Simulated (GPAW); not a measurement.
**ErCuGe: equation of state with LDA**

ErCuGe:

```
Er Ge Cu
1.0
     4.21531    0.00000    0.00000
    -2.10766    3.65057    0.00000
     0.00000    0.00000    3.66923
Er Ge Cu
1 1 1
Direct
  0.00000 0.00000 0.00000
  0.66667 0.33333 0.50000
  0.33333 0.66667 0.50000
```

The cell comes from a database or a generator and needn't be the stable form of this composition.

- Program: GPAW 26.7.0
- Task: equation of state
- Functional: LDA
- Potentials or basis: the program's PAW data sets (release 1.2.1) made for this functional
- Cutoff: 800 eV
- Basis: pw
- k mesh: 5 × 5 × 5
- Occupations: fermi-dirac, width 0.05 eV
- Spin: collinear spin, ferromagnetic start
- Starting moments: [3.0, 0.0, 0.6] μB
- Maxiter: 150
- Eos scales: [0.94, 0.96, 0.98, 1.0, 1.02, 1.04, 1.06]

```
Equilibrium volume                        : 17.91 Å³/atom
Bulk modulus at fixed shape and positions : 96 GPa
Pressure derivative of the bulk modulus   : 4.7
```

Energy against volume, from the lowest point:
| volume (Å³/atom) | energy (meV/atom) |
| --- | --- |
| 17.692 | 0.46 |
| 18.068 | 0.00 |
| 18.445 | 4.04 |
| 18.821 | 12.06 |
| 19.197 | 23.67 |
| 19.574 | 38.39 |
| 19.950 | 55.90 |

Run time: 6.2 min on 1 thread of Intel(R) Xeon(R) 6975P-C (Granite Rapids), on a shared host, peak memory 0.5 GiB.

Caveat: with this Cu data set, volumes or pressures lay over 1.5 % or 2 GPa off other programs in two to four cells of ten; one-centre terms of the f shell are cut off; the magnetic or orbital state may not be the lowest; the cell was scaled at fixed shape and fractional positions, which overstates the stiffness of a crystal with free parameters, most of all of layers and chains; without U or exact exchange the f levels are misplaced, which can close gaps and shift moments and volumes. The state reached can hang on the start; a lower one may exist.
